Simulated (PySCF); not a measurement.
**InB (triplet) at other levels of theory**

What do other methods print for InB (triplet)?

The runs use PySCF 2.14.0; method and basis as typed in the scripts.

3 further runs of the same task are left out: 1 for a known fault of the program, 2 that didn't finish.

**1. The system as given**

InB (triplet): 2 atoms, charge 0, spin multiplicity 3.

Bond lengths: In1–B2 2.205 Å.

**2. Base script**

input.py

```python
from pyscf import gto, scf
from pyscf.hessian import thermo

mol = gto.M(
    atom='In 0 0 0; B 0 0 2.205',
    basis='crenbl',
    ecp={'In': 'crenbl', 'B': 'crenbl'},
    charge=0,
    spin=2,
    verbose=4,
)
mf = scf.UHF(mol)
mf = mf.newton()
mf.kernel()
hess = mf.Hessian().kernel()
print('wavenumber (cm^-1) =', thermo.harmonic_analysis(mol, hess)['freq_wavenumber'].round(1))
mf.dip_moment()
print('orbital energies (hartree):', [e[max(0, n-3):n+3].round(4) for e, n in zip(mf.mo_energy, mol.nelec)])
```

Started as:

```bash
$ python input.py
```

Log:

```text
PySCF version 2.14.0

[INPUT] verbose = 4
[INPUT] num. atoms = 2
[INPUT] num. electrons = 16
[INPUT] charge = 0
[INPUT] spin (= nelec alpha-beta = 2S) = 2
[INPUT] symmetry False subgroup None
[INPUT] Mole.unit = angstrom
[INPUT] Symbol           X                Y                Z      unit          X                Y                Z       unit  Magmom
[INPUT]  1 In     0.000000000000   0.000000000000   0.000000000000 AA    0.000000000000   0.000000000000   0.000000000000 Bohr   0.0
[INPUT]  2 B      0.000000000000   0.000000000000   2.205000000000 AA    0.000000000000   0.000000000000   4.166846104666 Bohr   0.0

nuclear repulsion = 9.35959692783673
number of shells = 18
number of NR pGTOs = 48
number of NR cGTOs = 48
basis = crenbl
ecp = {'In': 'crenbl', 'B': 'crenbl'}

******** <class 'pyscf.soscf.newton_ah.SecondOrderUHF'> ********
method = SecondOrderUHF
initial guess = minao
damping factor = 0
level_shift factor = 0
DIIS = <class 'pyscf.scf.diis.CDIIS'>
diis_start_cycle = 1
diis_space = 8
diis_damp = 0
SCF conv_tol = 1e-09
SCF conv_tol_grad = None
SCF max_cycles = 50
direct_scf = True
direct_scf_tol = 1e-13
number electrons alpha = 9  beta = 7
******** <class 'pyscf.scf.uhf.UHF'> Newton solver flags ********
SCF tol = 1e-09
conv_tol_grad = None
max. SCF cycles = 50
direct_scf = True
direct_scf_tol = 1e-13
max_cycle_inner = 12
max_stepsize = 0.05
ah_start_tol = 1e+09
ah_level_shift = 0
ah_conv_tol = 1e-12
ah_lindep = 1e-14
ah_start_cycle = 1
ah_max_cycle = 40
ah_grad_trust_region = 2.5
kf_interval = 4
kf_trust_region = 5
canonicalization = True
Set conv_tol_grad to 3.16228e-05
[... the frontier-level lines of each cycle are left out ...]

Initial guess E= -58.8374526939438  |g|= 0.875312
macro= 0  E= -59.1945487600287  delta_E= -0.357096  |g|= 0.242326  3 KF 17 JK
macro= 1  E= -59.2051161353041  delta_E= -0.0105674  |g|= 0.0193771  3 KF 12 JK
macro= 2  E= -59.2091600712953  delta_E= -0.00404394  |g|= 0.00156171  4 KF 13 JK
macro= 3  E= -59.2091621405383  delta_E= -2.06924e-06  |g|= 9.02985e-05  2 KF 11 JK
macro= 4  E= -59.2091621405382  delta_E= 1.27898e-13  |g|= 4.77961e-06  1 KF 2 JK
Canonicalize SCF orbitals
macro X = 5  E=-59.2091621405382  |g|= 4.77961e-06  total 14 KF 61 JK
converged SCF energy = -59.2091621405382  <S^2> = 2.4982509  2S+1 = 3.3155698
wavenumber (cm^-1) = [500.5]
Dipole moment(X, Y, Z, Debye):  0.00000,  0.00000, -2.85545
orbital energies (hartree): [array([-0.37  , -0.2791, -0.2791, -0.004 ,  0.0395,  0.0395]), array([-1.0328, -0.5004, -0.3323,  0.0155,  0.0155,  0.061 ])]
```

Wall time 4 s (1 thread, shared host).

Base result: E(SCF) = -59.209162 Eh, 5 macro-iterations, ⟨S²⟩ = 2.498, μ = 2.86 D, wavenumbers 500 cm⁻¹.

⟨S²⟩ = 2.50 against 2.00 for a pure state: the determinant is spin-contaminated. The bond length is a typed value, not an optimised one, so the wavenumber is not that of the minimum. The triplet is typed in the script; nothing here shows that it is the ground state.

**3. MP2**

Run 1 changes step after the SCF: frequency → mp2.

input.py

```python
from pyscf import gto, scf, mp

mol = gto.M(
    atom='In 0 0 0; B 0 0 2.205',
    basis='crenbl',
    ecp={'In': 'crenbl', 'B': 'crenbl'},
    charge=0,
    spin=2,
    verbose=4,
)
mf = scf.UHF(mol)
mf = mf.newton()
mf.kernel()
mp.MP2(mf).kernel()
mf.dip_moment()
print('orbital energies (hartree):', [e[max(0, n-3):n+3].round(4) for e, n in zip(mf.mo_energy, mol.nelec)])
```

Started as:

```bash
$ python input.py
```

Log:

```text
PySCF version 2.14.0

[INPUT] verbose = 4
[INPUT] num. atoms = 2
[INPUT] num. electrons = 16
[INPUT] charge = 0
[INPUT] spin (= nelec alpha-beta = 2S) = 2
[INPUT] symmetry False subgroup None
[INPUT] Mole.unit = angstrom
[INPUT] Symbol           X                Y                Z      unit          X                Y                Z       unit  Magmom
[INPUT]  1 In     0.000000000000   0.000000000000   0.000000000000 AA    0.000000000000   0.000000000000   0.000000000000 Bohr   0.0
[INPUT]  2 B      0.000000000000   0.000000000000   2.205000000000 AA    0.000000000000   0.000000000000   4.166846104666 Bohr   0.0

nuclear repulsion = 9.35959692783673
number of shells = 18
number of NR pGTOs = 48
number of NR cGTOs = 48
basis = crenbl
ecp = {'In': 'crenbl', 'B': 'crenbl'}

******** <class 'pyscf.soscf.newton_ah.SecondOrderUHF'> ********
method = SecondOrderUHF
initial guess = minao
damping factor = 0
level_shift factor = 0
DIIS = <class 'pyscf.scf.diis.CDIIS'>
diis_start_cycle = 1
diis_space = 8
diis_damp = 0
SCF conv_tol = 1e-09
SCF conv_tol_grad = None
SCF max_cycles = 50
direct_scf = True
direct_scf_tol = 1e-13
number electrons alpha = 9  beta = 7
******** <class 'pyscf.scf.uhf.UHF'> Newton solver flags ********
SCF tol = 1e-09
conv_tol_grad = None
max. SCF cycles = 50
direct_scf = True
direct_scf_tol = 1e-13
max_cycle_inner = 12
max_stepsize = 0.05
ah_start_tol = 1e+09
ah_level_shift = 0
ah_conv_tol = 1e-12
ah_lindep = 1e-14
ah_start_cycle = 1
ah_max_cycle = 40
ah_grad_trust_region = 2.5
kf_interval = 4
kf_trust_region = 5
canonicalization = True
Set conv_tol_grad to 3.16228e-05
[... the frontier-level lines of each cycle are left out ...]

Initial guess E= -58.8374526939438  |g|= 0.875312
macro= 0  E= -59.1945487600287  delta_E= -0.357096  |g|= 0.242326  3 KF 17 JK
macro= 1  E= -59.2051161353041  delta_E= -0.0105674  |g|= 0.0193771  3 KF 12 JK
macro= 2  E= -59.2091600712953  delta_E= -0.00404394  |g|= 0.00156171  4 KF 13 JK
macro= 3  E= -59.2091621405383  delta_E= -2.06924e-06  |g|= 9.02985e-05  2 KF 11 JK
macro= 4  E= -59.2091621405382  delta_E= 1.27898e-13  |g|= 4.77961e-06  1 KF 2 JK
Canonicalize SCF orbitals
macro X = 5  E=-59.2091621405382  |g|= 4.77961e-06  total 14 KF 61 JK
converged SCF energy = -59.2091621405382  <S^2> = 2.4982509  2S+1 = 3.3155698

******** <class 'pyscf.mp.ump2.UMP2'> ********
nocc = (np.int64(9), np.int64(7)), nmo = (48, 48)
E(UMP2) = -59.4419753587983  E_corr = -0.232813218260087
E(SCS-UMP2) = -59.4255210701194  E_corr = -0.216358929581169
E_corr(same-spin) = -0.0727118449972333
E_corr(oppo-spin) = -0.160101373262854
Dipole moment(X, Y, Z, Debye):  0.00000,  0.00000, -2.85545
orbital energies (hartree): [array([-0.37  , -0.2791, -0.2791, -0.004 ,  0.0395,  0.0395]), array([-1.0328, -0.5004, -0.3323,  0.0155,  0.0155,  0.061 ])]
```

It took 1.4 s on 1 thread, shared host.

Outcome: E(SCF) = -59.209162 Eh (no change), 5 macro-iterations, E(MP2) − E(SCF) = -0.23281 Eh, ⟨S²⟩ = 2.498, μ = 2.86 D (of the SCF density).

The bond length is a typed value, not an optimised one.

**4. Pbe0 (UKS)**

Run 2 changes functional: none (Hartree–Fock) → pbe0; SCF type: UHF → UKS; step after the SCF: frequency → analyze.

input.py

```python
from pyscf import gto, dft

mol = gto.M(
    atom='In 0 0 0; B 0 0 2.205',
    basis='crenbl',
    ecp={'In': 'crenbl', 'B': 'crenbl'},
    charge=0,
    spin=2,
    verbose=4,
)
mf = dft.UKS(mol, xc='pbe0')
mf = mf.newton()
mf.kernel()
mf.mulliken_pop()
mf.dip_moment()
print('orbital energies (hartree):', [e[max(0, n-3):n+3].round(4) for e, n in zip(mf.mo_energy, mol.nelec)])
```

Started as:

```bash
$ python input.py
```

Log:

```text
PySCF version 2.14.0

[INPUT] verbose = 4
[INPUT] num. atoms = 2
[INPUT] num. electrons = 16
[INPUT] charge = 0
[INPUT] spin (= nelec alpha-beta = 2S) = 2
[INPUT] symmetry False subgroup None
[INPUT] Mole.unit = angstrom
[INPUT] Symbol           X                Y                Z      unit          X                Y                Z       unit  Magmom
[INPUT]  1 In     0.000000000000   0.000000000000   0.000000000000 AA    0.000000000000   0.000000000000   0.000000000000 Bohr   0.0
[INPUT]  2 B      0.000000000000   0.000000000000   2.205000000000 AA    0.000000000000   0.000000000000   4.166846104666 Bohr   0.0

nuclear repulsion = 9.35959692783673
number of shells = 18
number of NR pGTOs = 48
number of NR cGTOs = 48
basis = crenbl
ecp = {'In': 'crenbl', 'B': 'crenbl'}

******** <class 'pyscf.soscf.newton_ah.SecondOrderUKS'> ********
method = SecondOrderUKS
initial guess = minao
damping factor = 0
level_shift factor = 0
DIIS = <class 'pyscf.scf.diis.CDIIS'>
diis_start_cycle = 1
diis_space = 8
diis_damp = 0
SCF conv_tol = 1e-09
SCF conv_tol_grad = None
SCF max_cycles = 50
direct_scf = True
direct_scf_tol = 1e-13
number electrons alpha = 9  beta = 7
XC library pyscf.dft.libxc version 7.0.0
    S. Lehtola, C. Steigemann, M. J.T. Oliveira, and M. A.L. Marques.,  SoftwareX 7, 1–5 (2018)
XC functionals = pbe0
    C. Adamo and V. Barone.,  J. Chem. Phys. 110, 6158 (1999)
    M. Ernzerhof and G. E. Scuseria.,  J. Chem. Phys. 110, 5029 (1999)
radial grids:
    Treutler-Ahlrichs [JCP 102, 346 (1995); DOI:10.1063/1.469408] (M4) radial grids

becke partition: Becke, JCP 88, 2547 (1988); DOI:10.1063/1.454033
pruning grids: <function nwchem_prune>
grids dens level: 3
symmetrized grids: False
atomic radii adjust function: <function treutler_atomic_radii_adjust>
small_rho_cutoff = 0
******** <class 'pyscf.dft.uks.UKS'> Newton solver flags ********
SCF tol = 1e-09
conv_tol_grad = None
max. SCF cycles = 50
direct_scf = True
direct_scf_tol = 1e-13
max_cycle_inner = 12
max_stepsize = 0.05
ah_start_tol = 1e+09
ah_level_shift = 0
ah_conv_tol = 1e-12
ah_lindep = 1e-14
ah_start_cycle = 1
ah_max_cycle = 40
ah_grad_trust_region = 2.5
kf_interval = 4
kf_trust_region = 5
canonicalization = True
Set conv_tol_grad to 3.16228e-05
tot grids = 35920
[... the frontier-level lines of each cycle are left out ...]

Initial guess E= -60.1876280220693  |g|= 1.23754
macro= 0  E= -60.7933745991571  delta_E= -0.605747  |g|= 0.173395  3 KF 18 JK
macro= 1  E= -60.8128489582782  delta_E= -0.0194744  |g|= 0.0111707  3 KF 11 JK
macro= 2  E= -60.8128811468855  delta_E= -3.21886e-05  |g|= 2.15036e-05  3 KF 12 JK
macro= 3  E= -60.8128811468919  delta_E= -6.42331e-12  |g|= 7.95826e-06  1 KF 2 JK
Canonicalize SCF orbitals
macro X = 4  E=-60.8128811468919  |g|= 7.95826e-06  total 11 KF 48 JK
converged SCF energy = -60.8128811468919  <S^2> = 2.0876888  2S+1 = 3.0579005
 ** Mulliken pop       alpha | beta **
pop of  0 In 5s       -0.30212 | -0.31399
pop of  0 In 6s        0.57313 | 0.60273
pop of  0 In 7s        0.65297 | 0.67919
pop of  0 In 5px      -0.00484 | 0.00000
pop of  0 In 5py      -0.00484 | 0.00000
pop of  0 In 5pz      -0.00175 | -0.00513
pop of  0 In 6px       0.16554 | 0.00000
pop of  0 In 6py       0.16554 | 0.00000
pop of  0 In 6pz       0.06322 | 0.18925
pop of  0 In 7px       0.11302 | -0.00000
pop of  0 In 7py       0.11302 | -0.00000
pop of  0 In 7pz       0.01759 | 0.08810
pop of  0 In 4dxy      0.26100 | 0.26220
pop of  0 In 4dyz      0.26231 | 0.26119
pop of  0 In 4dz^2     0.26069 | 0.26153
pop of  0 In 4dxz      0.26231 | 0.26119
pop of  0 In 4dx2-y2    0.26100 | 0.26220
pop of  0 In 5dxy      0.46214 | 0.46383
pop of  0 In 5dyz      0.46340 | 0.46238
pop of  0 In 5dz^2     0.46039 | 0.46101
pop of  0 In 5dxz      0.46340 | 0.46238
pop of  0 In 5dx2-y2    0.46214 | 0.46383
pop of  0 In 6dxy      0.24043 | 0.23991
pop of  0 In 6dyz      0.23817 | 0.23979
pop of  0 In 6dz^2     0.23988 | 0.23984
pop of  0 In 6dxz      0.23817 | 0.23979
pop of  0 In 6dx2-y2    0.24043 | 0.23991
pop of  0 In 7dxy      0.03643 | 0.03406
pop of  0 In 7dyz      0.05171 | 0.03637
pop of  0 In 7dz^2     0.04261 | 0.04886
pop of  0 In 7dxz      0.05171 | 0.03637
pop of  0 In 7dx2-y2    0.03643 | 0.03406
pop of  1 B 2s       -0.02856 | -0.02484
pop of  1 B 3s        0.44439 | 0.39580
pop of  1 B 4s        0.39369 | 0.32269
pop of  1 B 5s        0.07424 | 0.00976
pop of  1 B 2px       0.00726 | 0.00000
pop of  1 B 2py       0.00726 | 0.00000
pop of  1 B 2pz       0.00117 | 0.00071
pop of  1 B 3px       0.09756 | 0.00004
pop of  1 B 3py       0.09756 | 0.00004
pop of  1 B 3pz       0.01809 | 0.01114
pop of  1 B 4px       0.32772 | 0.00032
pop of  1 B 4py       0.32772 | 0.00032
pop of  1 B 4pz       0.07507 | 0.04322
pop of  1 B 5px       0.27815 | -0.00008
pop of  1 B 5py       0.27815 | -0.00008
pop of  1 B 5pz       0.01530 | -0.00986
In total             9.00000 | 7.00000
 ** Mulliken atomic charges   ( Nelec_alpha | Nelec_beta ) **
charge of  0In =      0.16392  (     6.58525      6.25083 )
charge of  1B =     -0.16392  (     2.41475      0.74917 )
Dipole moment(X, Y, Z, Debye): -0.00000,  0.00000, -2.67226
orbital energies (hartree): [array([-0.2924, -0.1925, -0.1925, -0.1123, -0.0388, -0.0388]), array([-0.9077, -0.404 , -0.2572, -0.0824, -0.0792, -0.0792])]
```

It took 6.8 s on 1 thread, shared host.

Outcome: E(SCF) = -60.812881 Eh, 4 macro-iterations, ⟨S²⟩ = 2.088, μ = 2.67 D.

The bond length is a typed value, not an optimised one.

**5. Tpssh (UKS)**

Run 3 changes functional: none (Hartree–Fock) → tpssh; SCF type: UHF → UKS; step after the SCF: frequency → analyze.

input.py

```python
from pyscf import gto, dft

mol = gto.M(
    atom='In 0 0 0; B 0 0 2.205',
    basis='crenbl',
    ecp={'In': 'crenbl', 'B': 'crenbl'},
    charge=0,
    spin=2,
    verbose=4,
)
mf = dft.UKS(mol, xc='tpssh')
mf = mf.newton()
mf.kernel()
mf.mulliken_pop()
mf.dip_moment()
print('orbital energies (hartree):', [e[max(0, n-3):n+3].round(4) for e, n in zip(mf.mo_energy, mol.nelec)])
```

Started as:

```bash
$ python input.py
```

Log:

```text
PySCF version 2.14.0

[INPUT] verbose = 4
[INPUT] num. atoms = 2
[INPUT] num. electrons = 16
[INPUT] charge = 0
[INPUT] spin (= nelec alpha-beta = 2S) = 2
[INPUT] symmetry False subgroup None
[INPUT] Mole.unit = angstrom
[INPUT] Symbol           X                Y                Z      unit          X                Y                Z       unit  Magmom
[INPUT]  1 In     0.000000000000   0.000000000000   0.000000000000 AA    0.000000000000   0.000000000000   0.000000000000 Bohr   0.0
[INPUT]  2 B      0.000000000000   0.000000000000   2.205000000000 AA    0.000000000000   0.000000000000   4.166846104666 Bohr   0.0

nuclear repulsion = 9.35959692783673
number of shells = 18
number of NR pGTOs = 48
number of NR cGTOs = 48
basis = crenbl
ecp = {'In': 'crenbl', 'B': 'crenbl'}

******** <class 'pyscf.soscf.newton_ah.SecondOrderUKS'> ********
method = SecondOrderUKS
initial guess = minao
damping factor = 0
level_shift factor = 0
DIIS = <class 'pyscf.scf.diis.CDIIS'>
diis_start_cycle = 1
diis_space = 8
diis_damp = 0
SCF conv_tol = 1e-09
SCF conv_tol_grad = None
SCF max_cycles = 50
direct_scf = True
direct_scf_tol = 1e-13
number electrons alpha = 9  beta = 7
XC library pyscf.dft.libxc version 7.0.0
    S. Lehtola, C. Steigemann, M. J.T. Oliveira, and M. A.L. Marques.,  SoftwareX 7, 1–5 (2018)
XC functionals = tpssh
    V. N. Staroverov, G. E. Scuseria, J. Tao, and J. P. Perdew.,  J. Chem. Phys. 119, 12129 (2003)
radial grids:
    Treutler-Ahlrichs [JCP 102, 346 (1995); DOI:10.1063/1.469408] (M4) radial grids

becke partition: Becke, JCP 88, 2547 (1988); DOI:10.1063/1.454033
pruning grids: <function nwchem_prune>
grids dens level: 3
symmetrized grids: False
atomic radii adjust function: <function treutler_atomic_radii_adjust>
small_rho_cutoff = 0
******** <class 'pyscf.dft.uks.UKS'> Newton solver flags ********
SCF tol = 1e-09
conv_tol_grad = None
max. SCF cycles = 50
direct_scf = True
direct_scf_tol = 1e-13
max_cycle_inner = 12
max_stepsize = 0.05
ah_start_tol = 1e+09
ah_level_shift = 0
ah_conv_tol = 1e-12
ah_lindep = 1e-14
ah_start_cycle = 1
ah_max_cycle = 40
ah_grad_trust_region = 2.5
kf_interval = 4
kf_trust_region = 5
canonicalization = True
Set conv_tol_grad to 3.16228e-05
tot grids = 35920
[... the frontier-level lines of each cycle are left out ...]

Initial guess E= -60.2143263035174  |g|= 1.33263
macro= 0  E= -60.8218658000406  delta_E= -0.607539  |g|= 0.195512  3 KF 18 JK
macro= 1  E= -60.9226337971568  delta_E= -0.100768  |g|= 0.0162305  4 KF 14 JK
macro= 2  E= -60.9226809374423  delta_E= -4.71403e-05  |g|= 9.93787e-05  3 KF 12 JK
macro= 3  E= -60.9226809374425  delta_E= -1.84741e-13  |g|= 3.48789e-06  1 KF 2 JK
Canonicalize SCF orbitals
macro X = 4  E=-60.9226809374425  |g|= 3.48789e-06  total 12 KF 51 JK
converged SCF energy = -60.9226809374425  <S^2> = 2.129251  2S+1 = 3.0849642
 ** Mulliken pop       alpha | beta **
pop of  0 In 5s       -0.30437 | -0.31611
pop of  0 In 6s        0.58129 | 0.60862
pop of  0 In 7s        0.63371 | 0.66871
pop of  0 In 5px      -0.00483 | -0.00000
pop of  0 In 5py      -0.00483 | -0.00000
pop of  0 In 5pz      -0.00162 | -0.00557
pop of  0 In 6px       0.16475 | 0.00000
pop of  0 In 6py       0.16475 | 0.00000
pop of  0 In 6pz       0.05809 | 0.19972
pop of  0 In 7px       0.10855 | -0.00000
pop of  0 In 7py       0.10855 | -0.00000
pop of  0 In 7pz       0.01601 | 0.09038
pop of  0 In 4dxy      0.26113 | 0.26228
pop of  0 In 4dyz      0.26251 | 0.26138
pop of  0 In 4dz^2     0.26092 | 0.26197
pop of  0 In 4dxz      0.26251 | 0.26138
pop of  0 In 4dx2-y2    0.26113 | 0.26228
pop of  0 In 5dxy      0.46353 | 0.46508
pop of  0 In 5dyz      0.46481 | 0.46390
pop of  0 In 5dz^2     0.46174 | 0.46329
pop of  0 In 5dxz      0.46481 | 0.46390
pop of  0 In 5dx2-y2    0.46353 | 0.46508
pop of  0 In 6dxy      0.23854 | 0.23841
pop of  0 In 6dyz      0.23654 | 0.23794
pop of  0 In 6dz^2     0.23820 | 0.23735
pop of  0 In 6dxz      0.23654 | 0.23794
pop of  0 In 6dx2-y2    0.23854 | 0.23841
pop of  0 In 7dxy      0.03680 | 0.03423
pop of  0 In 7dyz      0.05103 | 0.03653
pop of  0 In 7dz^2     0.04194 | 0.04871
pop of  0 In 7dxz      0.05103 | 0.03653
pop of  0 In 7dx2-y2    0.03680 | 0.03423
pop of  1 B 2s       -0.02867 | -0.02424
pop of  1 B 3s        0.44320 | 0.38608
pop of  1 B 4s        0.40787 | 0.31280
pop of  1 B 5s        0.06826 | 0.02019
pop of  1 B 2px       0.00750 | 0.00000
pop of  1 B 2py       0.00750 | 0.00000
pop of  1 B 2pz       0.00132 | 0.00077
pop of  1 B 3px       0.10134 | 0.00003
pop of  1 B 3py       0.10134 | 0.00003
pop of  1 B 3pz       0.02031 | 0.01242
pop of  1 B 4px       0.33367 | 0.00028
pop of  1 B 4py       0.33367 | 0.00028
pop of  1 B 4pz       0.08047 | 0.04242
pop of  1 B 5px       0.27414 | -0.00006
pop of  1 B 5py       0.27414 | -0.00006
pop of  1 B 5pz       0.02134 | -0.00752
In total             9.00000 | 7.00000
 ** Mulliken atomic charges   ( Nelec_alpha | Nelec_beta ) **
charge of  0In =      0.19082  (     6.55261      6.25657 )
charge of  1B =     -0.19082  (     2.44739      0.74343 )
Dipole moment(X, Y, Z, Debye): -0.00000, -0.00000, -2.61086
orbital energies (hartree): [array([-0.2763, -0.1734, -0.1734, -0.1229, -0.0481, -0.0481]), array([-0.8711, -0.3806, -0.2388, -0.0853, -0.0853, -0.077 ])]
```

Run time: 19 s. Hardware: 1 thread, shared host.

Result: E(SCF) = -60.922681 Eh, 4 macro-iterations, ⟨S²⟩ = 2.129, μ = 2.61 D.

The bond length is a typed value, not an optimised one.

(Continued in part 2 of 2.)
